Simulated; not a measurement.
Debugging a conversion between chain and input file of ZnCo3, space group Fm-3m (the Python package of the program (0.2.0)).

Contents of `znco3.extxyz`:
```text
4
Lattice="0.0 2.844629 2.844629 2.844629 0.0 2.844629 2.844629 2.844629 0.0" Properties=species:S:1:pos:R:3:initial_magmoms:R:1 pbc="T T T"
Zn    0.00000000    0.00000000    0.00000000  0.00
Co    1.42231450    1.42231450    1.42231450  1.80
Co    4.26694350    4.26694350    4.26694350  1.80
Co    2.84462900    2.84462900    2.84462900  1.80
```

The script, `convert_znco3.py`:
```python
"""Write the input file for ZnCo3 without running it."""

import dft as az

params = {
    "kgrid": (7, 7, 7),
}

xtal = az.Crystal.from_extxyz("znco3.extxyz")

setup = (
    xtal.calculation()
    .functional(az.Functional.PBESOL)
    .basis(17 * az.Ha)
    .kpoints(*params["kgrid"])
    .smearing("fermi_dirac", width=50 * az.meV)
    .spin(az.SpinTreatment.COLLINEAR)
)
text = setup.to_yaml()
print(text)
print("sections:", sorted(setup.input().to_dict()))
```

`python convert_znco3.py` gives:
```text
Traceback (most recent call last):
  File "convert_znco3.py", line 16, in <module>
    .smearing("fermi_dirac", width=50 * az.meV)
     ^^^^^^^^
AttributeError: 'Calculation' object has no attribute 'smearing'
```

Why does it end like this?

The fault: the chain has no step of that name. The correction:

```diff
--- before
+++ after
@@ -6,2 +6,3 @@
     "kgrid": (7, 7, 7),
+    "smearing": "fermi_dirac",
 }
@@ -15,3 +16,3 @@
     .kpoints(*params["kgrid"])
-    .smearing("fermi_dirac", width=50 * az.meV)
+    .occupations(params["smearing"], width=50 * az.meV)
     .spin(az.SpinTreatment.COLLINEAR)
```

After the fix:

```console
$ python convert_znco3.py
crystal:
  lattice:
    - [0.0, 2.844629, 2.844629]
    - [2.844629, 0.0, 2.844629]
    - [2.844629, 2.844629, 0.0]
  atoms:
    - { symbol: Zn, position: [0.0, 0.0, 0.0], spin: 0.0 }
    - { symbol: Co, position: [0.25, 0.25, 0.25], spin: 1.8 }
    - { symbol: Co, position: [0.75, 0.75, 0.75], spin: 1.8 }
    - { symbol: Co, position: [0.5, 0.5, 0.5], spin: 1.8 }
basis:
  ecutwfc: 462.593566181796
kpoints:
  mp_grid:
    grid: [7, 7, 7]
hamiltonian:
  xc: pbesol
magnetization:
  spin_polarized: true
scf:
  occupations:
    method: fermi_dirac
    width: 0.05

sections: ['basis', 'crystal', 'hamiltonian', 'kpoints', 'magnetization', 'scf']
```

The input is only written out: it wasn't run, and its settings aren't tested. The structure comes from a database and needn't be a stable phase.

Time and hardware: two timed runs behind this (inputs of 4 atoms; 1 unconverged or failed) lasted 0.3 s of wall time each, on one thread of Arm Neoverse V2. The hosts were shared, and the program was a development build.
